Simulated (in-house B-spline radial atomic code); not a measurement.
**Pu⁹⁺: binding energies from hole states**

How much more does a second hole in Pu⁹⁺ cost because of the first?

Method: Dirac-Hartree-Fock, average of configuration, Fermi nucleus, basis-set limit. Code: in-house B-spline radial atomic code version 1.

### 1 Starting point

| Property | Result |
| --- | --- |
| element | plutonium (Z = 94) |
| charge | +9 |
| electrons | 85 |
| configuration | [Xe] 4f14 5d10 5f3 6s2 6p2 |
| Hamiltonian | Dirac-Coulomb |
| nucleus | Fermi, rms radius 5.895 fm |

Outer shells as boxes (Hund's rule):

[Xe] 4f14 5d10 5f3 6s2 6p2
```
[Xe] core
4f [↑↓][↑↓][↑↓][↑↓][↑↓][↑↓][↑↓]
5d [↑↓][↑↓][↑↓][↑↓][↑↓]
5f [↑ ][↑ ][↑ ][  ][  ][  ][  ]
6s [↑↓]
6p [↑ ][↑ ][  ]
```

The boxes draw the filling by Hund's rule, which heavy ions in jj coupling don't follow; these runs average over all states of the configuration.

The run's settings:

```ini
Z = 94
electrons = 85.0
configuration = [Xe] 4f14 5d10 5f3 6s2 6p2
hamiltonian = dirac
method = hf
spin_polarised = False
nucleus = fermi
rms_radius = 5.8948
mass_number = 244
atomic_mass = 244.064204401
speed_of_light = 137.035999084
```

From the earlier run of the reference: total energy -29636.648491 hartree. Levels, eight at most:

```csv
orbital,occupation,energy (eV),<r> (bohr)
5p3/2,4,-362.61,0.7397
5d3/2,4,-253.44,0.8133
5d5/2,6,-243.42,0.8389
6s1/2,2,-170.71,1.316
6p1/2,0.666667,-148.26,1.410
6p3/2,1.33333,-133.33,1.550
5f5/2,1.28571,-129.85,1.077
5f7/2,1.71429,-128.59,1.092
```

Single holes known from earlier runs (ΔSCF): 1s 122716.4 eV, 2p1/2 22518.7 eV, 4s 1712.19 eV, 4f5/2 577.51 eV, 6s 170.14 eV.

### 2 The 4f5/2 and 6s holes

In configurations, a minus sign after the shell means j = l − 1/2 and a plus sign j = l + 1/2; the count of electrons follows.

The settings differ from step 1 so:

```diff
@@ -1,4 +1,4 @@
 Z = 94
-electrons = 85.0
-configuration = [Xe] 4f14 5d10 5f3 6s2 6p2
+electrons = 83.0
+configuration = 1s2 2s2 2p6 3s2 3p6 3d10 4s2 4p6 4d10 4f-5 4f+8 5s2 5p6 5d10 5f3 6s1 6p2
 hamiltonian = dirac
```

Main fields of the result record, rounded:

```text
status: converged
iterations: 9
energy [hartree]: {"total": -29608.4216702, "kinetic": 36619.4015289, "nuclear": -76172.2631295, "coulomb": 10417.8796081, "exact_exchange": -473.439677775}
breit [hartree]: {"gaunt": 45.45137, "retardation": -4.783324, "frequency_dependence": -1.116865}
qed [hartree]: {"self_energy": 37.21722, "uehling": -9.584917, "wichmann_kroll": 0.5231158}
total_with_corrections [hartree]: -29540.6775352
orbitals [hartree, bohr; first row names the columns]:
  - ["name", "occ", "eps", "<r>"]
  - ["1s1/2", 2.0, -4516.1846, 0.013227]
  - ["2s1/2", 2.0, -863.59645, 0.054679]
  - ["2p1/2", 2.0, -832.68884, 0.044197]
  - ["2p3/2", 4.0, -675.9412, 0.054665]
  - ["3s1/2", 2.0, -228.35781, 0.14234]
  - ["3p1/2", 2.0, -214.28174, 0.13366]
  - ["3p3/2", 4.0, -177.62674, 0.15239]
  - ["3d3/2", 4.0, -155.53046, 0.13139]
  - ["3d5/2", 6.0, -148.31151, 0.13695]
  - ["4s1/2", 2.0, -65.942005, 0.30803]
  - ["4p1/2", 2.0, -59.47415, 0.30606]
  - ["4p3/2", 4.0, -49.66321, 0.34116]
  - ["4d3/2", 4.0, -39.328472, 0.33686]
  - ["4d5/2", 6.0, -37.633569, 0.34722]
  - ["4f5/2", 5.0, -24.163643, 0.33338]
  - ["4f7/2", 8.0, -23.728516, 0.33847]
  - ["5s1/2", 2.0, -20.292378, 0.63614]
  - ["5p1/2", 2.0, -17.6305, 0.65788]
  - ["5p3/2", 4.0, -15.165275, 0.72742]
  - ["5d3/2", 4.0, -11.073677, 0.79354]
  - ["5d5/2", 6.0, -10.691739, 0.81684]
  - ["5f5/2", 1.2857, -6.3458842, 1.0079]
  - ["5f7/2", 1.7143, -6.3034703, 1.0179]
  - ["6s1/2", 1.0, -7.6901238, 1.2661]
  - ["6p1/2", 0.66667, -6.7317688, 1.3505]
  - ["6p3/2", 1.3333, -6.1189042, 1.4776]
sum_r [bohr^k]: {"-1": 810.521, "1": 34.10024, "2": 25.93238}
energy_minus_base [hartree]: 28.2268211
energy_minus_base_with_corrections [hartree]: 28.2191567
```

It took 1.1 s on 1 thread, shared host.

energy_minus_base is the energy less that of the reference run.

Radial density 4πr²n(r) and radial functions P(r) = rR(r):

```csv
r (bohr),4πr²n,5f7/2,6s1/2,6p3/2
0.00147,41.41,0.0000,0.1025,0.0034
0.00226,66.95,0.0000,0.1270,0.0073
0.00348,99.93,0.0000,0.1478,0.0154
0.00534,131.9,0.0000,0.1538,0.0314
0.00821,147.5,0.0001,0.1268,0.0611
0.0126,137.7,0.0004,0.0463,0.1093
0.0194,130.1,0.0017,-0.0902,0.1713
0.0298,163.4,0.0075,-0.2165,0.2088
0.0458,180.1,0.0291,-0.1785,0.1379
0.0704,148.3,0.0973,0.1144,-0.0951
0.108,177.4,0.2580,0.3232,-0.2864
0.166,127.7,0.4949,-0.0797,-0.0239
0.255,124.6,0.5598,-0.4415,0.3973
0.393,82.08,0.0874,0.3019,-0.0442
0.603,42.58,-0.7417,0.5195,-0.5911
0.927,24.49,-1.1032,-0.7212,0.2624
1.42,6.174,-0.6915,-1.0033,1.0250
2.19,0.5501,-0.1669,-0.2689,0.4753
3.37,0.003055,-0.0098,-0.0122,0.0414
5.17,2.127e-07,-0.0001,0.0000,0.0004
```

On the record's full grid the radial density has clear maxima near r = 0.0082, 0.037, 0.11, 0.26 bohr.

### 3 The 2p1/2 and 4s holes

The run's settings:

```ini
Z = 94
electrons = 83.0
configuration = 1s2 2s2 2p-1 2p+4 3s2 3p6 3d10 4s1 4p6 4d10 4f14 5s2 5p6 5d10 5f3 6s2 6p2
hamiltonian = dirac
method = hf
spin_polarised = False
nucleus = fermi
rms_radius = 5.8948
mass_number = 244
atomic_mass = 244.064204401
speed_of_light = 137.035999084
```

Result record:

```text
status: converged
iterations: 10
energy [hartree]: {"total": -28743.7159292, "kinetic": 35262.2456848, "nuclear": -73676.1148361, "coulomb": 10114.618532, "exact_exchange": -444.465309843}
breit [hartree]: {"gaunt": 40.97651, "retardation": -4.340374, "frequency_dependence": -1.136772}
qed [hartree]: {"self_energy": 36.84954, "uehling": -9.470382, "wichmann_kroll": 0.5158055}
total_with_corrections [hartree]: -28680.2824893
orbitals [hartree, bohr; first row names the columns]:
  - ["name", "occ", "eps", "<r>"]
  - ["1s1/2", 2.0, -4539.2408, 0.013216]
  - ["2s1/2", 2.0, -875.39125, 0.054459]
  - ["2p1/2", 1.0, -848.47162, 0.044137]
  - ["2p3/2", 4.0, -688.69956, 0.054323]
  - ["3s1/2", 2.0, -233.02327, 0.14138]
  - ["3p1/2", 2.0, -219.23373, 0.13239]
  - ["3p3/2", 4.0, -182.153, 0.15086]
  - ["3d3/2", 4.0, -160.47844, 0.12984]
  - ["3d5/2", 6.0, -153.10033, 0.13518]
  - ["4s1/2", 1.0, -67.838605, 0.30599]
  - ["4p1/2", 2.0, -61.105637, 0.30257]
  - ["4p3/2", 4.0, -51.059204, 0.33719]
  - ["4d3/2", 4.0, -40.970836, 0.33142]
  - ["4d5/2", 6.0, -39.112376, 0.34161]
  - ["4f5/2", 6.0, -25.480697, 0.32643]
  - ["4f7/2", 8.0, -24.965152, 0.33147]
  - ["5s1/2", 2.0, -20.895463, 0.62533]
  - ["5p1/2", 2.0, -18.228868, 0.64677]
  - ["5p3/2", 4.0, -15.667704, 0.71495]
  - ["5d3/2", 4.0, -11.510591, 0.77506]
  - ["5d5/2", 6.0, -11.102843, 0.79792]
  - ["5f5/2", 1.2857, -6.605932, 0.97086]
  - ["5f7/2", 1.7143, -6.5413803, 0.98357]
  - ["6s1/2", 2.0, -7.8205372, 1.2474]
  - ["6p1/2", 0.66667, -6.9352265, 1.3227]
  - ["6p3/2", 1.3333, -6.290048, 1.4456]
sum_r [bohr^k]: {"-1": 783.9646, "1": 34.65398, "2": 26.56669}
energy_minus_base [hartree]: 892.932562
energy_minus_base_with_corrections [hartree]: 888.614203
```

Wall time 1.1 s (1 thread, shared host).

### 4 The 1s and 1s holes

The run's settings:

```ini
Z = 94
electrons = 83.0
configuration = 2s2 2p6 3s2 3p6 3d10 4s2 4p6 4d10 4f14 5s2 5p6 5d10 5f3 6s2 6p2
hamiltonian = dirac
method = hf
spin_polarised = False
nucleus = fermi
rms_radius = 5.8948
mass_number = 244
atomic_mass = 244.064204401
speed_of_light = 137.035999084
```

Result record:

```text
status: converged
iterations: 10
energy [hartree]: {"total": -20551.675083, "kinetic": 24192.5706338, "nuclear": -54114.0282876, "coulomb": 9769.44509827, "exact_exchange": -399.662527439}
breit [hartree]: {"gaunt": 15.74751, "retardation": -1.61055, "frequency_dependence": -0.07799764}
qed [hartree]: {"self_energy": 9.593847, "uehling": -2.053869, "wichmann_kroll": 0.111918}
total_with_corrections [hartree]: -20529.9332277
orbitals [hartree, bohr; first row names the columns]:
  - ["name", "occ", "eps", "<r>"]
  - ["2s1/2", 2.0, -896.51832, 0.053755]
  - ["2p1/2", 2.0, -876.72859, 0.042989]
  - ["2p3/2", 4.0, -707.51874, 0.053503]
  - ["3s1/2", 2.0, -238.25278, 0.13947]
  - ["3p1/2", 2.0, -226.36864, 0.12996]
  - ["3p3/2", 4.0, -186.5868, 0.14871]
  - ["3d3/2", 4.0, -164.37898, 0.12782]
  - ["3d5/2", 6.0, -156.31144, 0.13342]
  - ["4s1/2", 2.0, -68.854315, 0.30133]
  - ["4p1/2", 2.0, -62.882103, 0.29737]
  - ["4p3/2", 4.0, -52.148956, 0.33261]
  - ["4d3/2", 4.0, -41.643993, 0.32714]
  - ["4d5/2", 6.0, -39.622581, 0.33787]
  - ["4f5/2", 6.0, -25.555067, 0.3236]
  - ["4f7/2", 8.0, -25.015736, 0.32879]
  - ["5s1/2", 2.0, -21.147637, 0.62013]
  - ["5p1/2", 2.0, -18.540072, 0.63813]
  - ["5p3/2", 4.0, -15.839196, 0.70831]
  - ["5d3/2", 4.0, -11.589674, 0.76909]
  - ["5d5/2", 6.0, -11.152793, 0.79325]
  - ["5f5/2", 1.2857, -6.5772609, 0.97205]
  - ["5f7/2", 1.7143, -6.5120198, 0.98517]
  - ["6s1/2", 2.0, -7.8821371, 1.2383]
  - ["6p1/2", 0.66667, -7.0120264, 1.3086]
  - ["6p3/2", 1.3333, -6.3346333, 1.4352]
sum_r [bohr^k]: {"-1": 575.7197, "1": 34.67536, "2": 26.29073}
energy_minus_base [hartree]: 9084.97341
energy_minus_base_with_corrections [hartree]: 9038.96346
```

Run time: 1 s. Hardware: 1 thread, shared host.

### 5 What the holes cost

| two holes | ΔSCF (eV) | less the two single holes (eV) |
| --- | --- | --- |
| 4f5/2 and 6s | 768.09 | 20.45 |
| 2p1/2 and 4s | 24297.9 | 67.02 |
| 1s and 1s | 247214.7 | 1781.99 |

**Reading.** Two holes cost more than the sum of each, because the second electron leaves a more charged ion. The excess runs from 20.4 eV (4f5/2 and 6s) to 1782.0 eV (1s and 1s); it tends to be largest where both holes are compact. Two partly filled shells share a symmetry and can mix in the average, which may lower the energy, in these hole states: 4f5/2 and 6s; 2p1/2 and 4s; 2p1/2; 4f5/2. Values are for the free ion, measured from the vacuum level.
